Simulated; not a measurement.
# The molybdenum atom (septet): density functionals in def2-TZVPD, part 2 of 2


### Step 15. wB97M-V (unrestricted)

File in.yaml:

```yaml
crystal:
  periodic: [false, false, false]
  atoms:
    - {symbol: Mo, position_ang: [0.000000, 0.000000, 0.000000]}
basis:
  gaussian: {orbitals: def2-TZVPD}
magnetization: {spin_polarized: true, initial_magnetization: 6}
hamiltonian: {xc: {name: wB97M-V}}
output: {orbitals: {seedname: orbitals}}
```

The run is started by

```console
$ dft run in.yaml --threads 1 --pin off --events-out ev --progress --plain --max-ram 2393MiB
```

Log:

```text
Functional definition: wB97M-V
  name "wB97M-V"
  cite "Mardirossian & Head-Gordon, J. Chem. Phys. 144, 214110 (2016) doi:10.1063/1.4952647"
  cite "Becke, J. Chem. Phys. 107, 8554 (1997) doi:10.1063/1.475007"
  cite "Vydrov & Van Voorhis, J. Chem. Phys. 133, 244103 (2010) doi:10.1063/1.3521275"
  # Of w^i u^j: cxij and so on, Table III.
  parameter omega = 0.3/bohr
  parameter cx = 0.15
  parameter cx01 = 1.007
  parameter cx10 = 0.259
  parameter css00 = 0.443
  parameter css04 = -1.437
  parameter css10 = -4.535
  parameter css20 = -3.390
  parameter css43 = 4.278
  parameter cos00 = 1.000
  parameter cos10 = 1.358
  parameter cos20 = 2.924
  parameter cos21 = -8.812
  parameter cos60 = -1.390
  parameter cos61 = 9.142
  parameter b = 6.0
  parameter c = 0.01
  gx(w, u) = 1 - cx + cx01*u + cx10*w
  gss(w, u) = css00 + css04*u^4 + css10*w + css20*w^2 + css43*w^4*u^3
  gos(w, u) = cos00 + cos10*w + (cos20 + cos21*u)*w^2 + (cos60 + cos61*u)*w^6
  exchange = spin_sum(e_x_unif_sr(omega)*gx(b97_w, b97_u_x)) + cx*exact_x_sr(omega) + exact_x_lr(omega)
  correlation = spin_sum(e_c_pw_mod_same_spin*gss(b97_w, b97_u_same))
      + integral(e_c_pw_mod_opposite_spin*gos(b97_w_opposite, b97_u_opposite)) + vv10(b, c)
326 factors; their error is unknown
73 factors; integrals over basis functions are off by at most 7.8e-5 eV
mean field evaluation 1: about -1849.6690 eV, gradient 1.6e1 eV
mean field evaluation 2: about -1850.3285 eV, gradient 1.0e1 eV
mean field evaluation 4: about -1850.6901 eV, gradient 4.6e-2 eV
mean field evaluation 8: about -1850.7400 eV, gradient 1.6e-3 eV
mean field -1850.74004219 eV, -68.0134420740 hartree, gradient 2.4e-5 eV, S^2 12.001230; 0 other end points of the search recorded, 0 dependent functions left out
reference -1850.74007248 eV, -68.0134431869 hartree; 10, 4 occupied and 30, 36 virtual orbitals, 326 factors
Total energy: -1850.74007248 eV, -68.0134431869 hartree
```

It took 1.4 s on 1 thread of Intel Xeon 6975P-C, shared host.

From the report: ⟨S²⟩ of the determinant 12.001 (pure septet: 12.00).

### Step 16. HSE06 (unrestricted)

in.yaml, as its differences from that of step 15:

```diff
@@ -7,3 +7,2 @@
 magnetization: {spin_polarized: true, initial_magnetization: 6}
-hamiltonian: {xc: {name: wB97M-V}}
-output: {orbitals: {seedname: orbitals}}
+hamiltonian: {xc: {name: HSE06}}
```

Same command.

Log:

```text
Functional definition: HSE06
  name "HSE06"
  cite "Heyd, Scuseria & Ernzerhof, J. Chem. Phys. 118, 8207 (2003) doi:10.1063/1.1564060"
  cite "Krukau, Vydrov, Izmaylov & Scuseria, J. Chem. Phys. 125, 224106 (2006) doi:10.1063/1.2404663"
  cite "Heyd & Scuseria, J. Chem. Phys. 120, 7274 (2004) doi:10.1063/1.1668634"
  cite "Ernzerhof & Perdew, J. Chem. Phys. 109, 3313 (1998) doi:10.1063/1.476928"
  cite "Perdew, Burke & Ernzerhof, Phys. Rev. Lett. 77, 3865 (1996) doi:10.1103/PhysRevLett.77.3865"
  parent pbe
  parameter a = 0.25
  parameter omega = 0.11/bohr
  # The whole range is PBE's own exchange, as in plane waves. The composition of these papers is wPBEh.
  exchange = pbe_x - a*pbe_x_sr(omega) + a*exact_x_sr(omega)
  correlation = pbe_c
369 factors; their error is unknown
35 factors; integrals over basis functions are off by at most 6.8e-5 eV
mean field evaluation 1: about -1851.6176 eV, gradient 1.8e1 eV
mean field evaluation 2: about -1851.4103 eV, gradient 2.0e1 eV
mean field evaluation 4: about -1853.1146 eV, gradient 3.3e-2 eV
mean field evaluation 8: about -1853.1990 eV, gradient 1.5e-3 eV
mean field -1853.19903194 eV, -68.1038082803 hartree, gradient 5.2e-5 eV, S^2 12.000699; 0 other end points of the search recorded, 0 dependent functions left out
reference -1853.19906589 eV, -68.1038095282 hartree; 10, 4 occupied and 30, 36 virtual orbitals, 369 factors
Total energy: -1853.19906589 eV, -68.1038095282 hartree
```

Run time: 0.48 s. Hardware: 1 thread of Intel Xeon 6975P-C, shared host.

From the report: ⟨S²⟩ of the determinant 12.001 (pure septet: 12.00).

### Step 17. B2PLYP (unrestricted)

in.yaml, as its differences from that of step 16:

```diff
@@ -7,2 +7,3 @@
 magnetization: {spin_polarized: true, initial_magnetization: 6}
-hamiltonian: {xc: {name: HSE06}}
+hamiltonian: {xc: {name: B2PLYP}}
+correlation: {electrons: outside_noble_gas}
```

The command is unchanged.

Log:

```text
Functional definition: B2PLYP
  name "B2PLYP"
  cite "Grimme, J. Chem. Phys. 124, 034108 (2006) doi:10.1063/1.2148954"
  cite "Becke, Phys. Rev. A 38, 3098 (1988) doi:10.1103/PhysRevA.38.3098"
  cite "Lee, Yang & Parr, Phys. Rev. B 37, 785 (1988) doi:10.1103/PhysRevB.37.785"
  parameter a = 0.53
  parameter c = 0.27
  exchange = (1 - a)*b88_x + a*exact_x
  correlation = (1 - c)*lyp_c + c*(mp2_os + mp2_ss)
241 factors; integrals over basis functions are off by at most 2.5e-4 eV
mean field evaluation 1: about -1846.5375 eV, gradient 1.6e1 eV
mean field evaluation 2: about -1846.5394 eV, gradient 1.6e1 eV
mean field evaluation 4: about -1847.6015 eV, gradient 2.0e-1 eV
mean field evaluation 8: about -1847.6036 eV, gradient 1.0e-2 eV
mean field -1847.60358741 eV, -67.8981794865 hartree, gradient 1.5e-6 eV, S^2 12.000634; 0 other end points of the search recorded, 0 dependent functions left out
4 core orbitals not correlated: weight in the atoms' cores, before any rotation towards them, 1.000 or more for the frozen orbitals, at most 0.000 for the correlated occupied ones
reference -1847.60369246 eV, -67.8981833470 hartree; 6, 0 occupied and 30, 36 virtual orbitals, 241 factors
second order -1.94406583 eV of doubles, -0.00000000 eV of singles
Total energy: -1848.12859023 eV, -67.9174729844 hartree
```

It took 0.51 s on 1 thread of Intel Xeon 6975P-C, shared host.

From the report: ⟨S²⟩ of the determinant 12.001 (pure septet: 12.00).

### Step 18. PBE-QIDH (unrestricted)

in.yaml, as its differences from that of step 17:

```diff
@@ -7,3 +7,3 @@
 magnetization: {spin_polarized: true, initial_magnetization: 6}
-hamiltonian: {xc: {name: B2PLYP}}
+hamiltonian: {xc: {name: PBE-QIDH}}
 correlation: {electrons: outside_noble_gas}
```

Launched as before.

Log:

```text
Functional definition: PBE-QIDH
  name "PBE-QIDH"
  cite "Brémond, Sancho-García, Pérez-Jiménez & Adamo, J. Chem. Phys. 141, 031101 (2014) doi:10.1063/1.4890314"
  cite "Perdew, Burke & Ernzerhof, Phys. Rev. Lett. 77, 3865 (1996) doi:10.1103/PhysRevLett.77.3865"
  parameter a = 3^(-1/3)
  parameter c = 1/3
  exchange = (1 - a)*pbe_x + a*exact_x
  correlation = (1 - c)*pbe_c + c*(mp2_os + mp2_ss)
241 factors; integrals over basis functions are off by at most 2.5e-4 eV
mean field evaluation 1: about -1847.0799 eV, gradient 1.5e1 eV
mean field evaluation 2: about -1847.0818 eV, gradient 1.5e1 eV
mean field evaluation 4: about -1847.9412 eV, gradient 2.8e-1 eV
mean field evaluation 8: about -1847.9443 eV, gradient 8.0e-4 eV
mean field -1847.94431122 eV, -67.9107008559 hartree, gradient 5.5e-6 eV, S^2 12.001683; 0 other end points of the search recorded, 0 dependent functions left out
4 core orbitals not correlated: weight in the atoms' cores, before any rotation towards them, 1.000 or more for the frozen orbitals, at most 0.000 for the correlated occupied ones
reference -1847.94432124 eV, -67.9107012240 hartree; 6, 0 occupied and 30, 36 virtual orbitals, 241 factors
second order -1.81994919 eV of doubles, -0.00000000 eV of singles
Total energy: -1848.55097097 eV, -67.9329951904 hartree
```

It took 0.45 s on 1 thread of Intel Xeon 6975P-C, shared host.

From the report: ⟨S²⟩ of the determinant 12.002 (pure septet: 12.00).

### Step 19. RPA-PBE

File in.yaml:

```yaml
crystal:
  periodic: [false, false, false]
  atoms:
    - {symbol: Mo, position_ang: [0.000000, 0.000000, 0.000000]}
basis:
  gaussian: {orbitals: def2-TZVPD}
magnetization: {spin_polarized: true, initial_magnetization: 6}
hamiltonian: {xc: {name: PBE}}
correlation: {method: rpa, electrons: outside_noble_gas}
```

Launched as before.

Log:

```text
Functional definition: PBE
  name "PBE"
  cite "Perdew, Burke & Ernzerhof, Phys. Rev. Lett. 77, 3865 (1996) doi:10.1103/PhysRevLett.77.3865"
  parent pbe
  parameter kappa = 0.804
  parameter beta = 0.06672455060314922
  exchange = pbe_x(kappa = kappa, mu = beta*pi^2/3)
  correlation = pbe_c(beta = beta)
241 factors; integrals over basis functions are off by at most 2.5e-4 eV
mean field evaluation 1: about -1851.8609 eV, gradient 2.0e1 eV
mean field evaluation 2: about -1851.8609 eV, gradient 2.0e1 eV
mean field evaluation 4: about -1853.7505 eV, gradient 2.2e-1 eV
mean field evaluation 8: about -1853.7510 eV, gradient 3.8e-3 eV
mean field evaluation 16: about -1849.4351 eV, gradient 7.1e0 eV
mean field evaluation 32: about -1842.5933 eV, gradient 8.9e0 eV
mean field -1853.75097322 eV, -68.1240917483 hartree, gradient 2.7e-6 eV, S^2 12.000376; 0 other end points of the search recorded, 0 dependent functions left out
4 core orbitals not correlated: weight in the atoms' cores, before any rotation towards them, 1.000 or more for the frozen orbitals, at most 0.000 for the correlated occupied ones
reference -1838.37517833 eV, -67.5590417081 hartree; 6, 0 occupied and 30, 36 virtual orbitals, 241 factors
Total energy: -1842.13590258 eV, -67.6972457753 hartree
```

Wall time 0.6 s (1 thread of Intel Xeon 6975P-C, shared host).

From the report: ⟨S²⟩ of the determinant 12.000 (pure septet: 12.00).

### Step 20. Side by side

| functional | energy (eV) | ⟨S²⟩ | time |
| --- | --- | --- | --- |
| SPW92 | -1848.8309 | 12.000 | 0.21 s |
| PBE | -1853.7510 | 12.000 | 0.39 s |
| BLYP | -1852.1877 | 12.000 | 0.48 s |
| revPBE | -1854.8396 | 12.000 | 0.39 s |
| r2SCAN | -1854.5421 | 12.001 | 0.78 s |
| B97M-V | -1853.6775 | 12.000 | 1.3 s |
| PBE0 | -1853.2133 | 12.001 | 0.39 s |
| B3LYP | -1853.7290 | 12.000 | 0.48 s |
| r2SCANh | -1854.1463 | 12.001 | 0.78 s |
| r2SCAN0 | -1853.5613 | 12.001 | 0.81 s |
| BHLYP | -1850.4983 | 12.000 | 0.42 s |
| CAM-B3LYP | -1851.6992 | 12.000 | 0.48 s |
| wB97X-V | -1851.5199 | 12.001 | 1.3 s |
| wB97M-V | -1850.7401 | 12.001 | 1.4 s |
| HSE06 | -1853.1991 | 12.001 | 0.48 s |
| B2PLYP | -1848.1286 | 12.001 | 0.51 s |
| PBE-QIDH | -1848.5510 | 12.002 | 0.45 s |
| RPA-PBE | -1842.1359 | 12.000 | 0.6 s |

Orbital levels of the runs that wrote orbitals: PBE HOMO -4.39, LUMO -1.64 eV; PBE0 HOMO -5.18, LUMO -0.92 eV; wB97M-V HOMO -6.86, LUMO 0.42 eV.

### Step 21. What came out

The summary covers parts 1 to 2.

```
                quantity                        value
spread of total energies                      12.7 eV
       quickest, slowest  SPW92 0.21 s, wB97M-V 1.4 s
```

What this shows: Total energies of different functionals can't be ranked; only differences within one functional count. These atomic energies are the zero for atomisation energies at the same level.
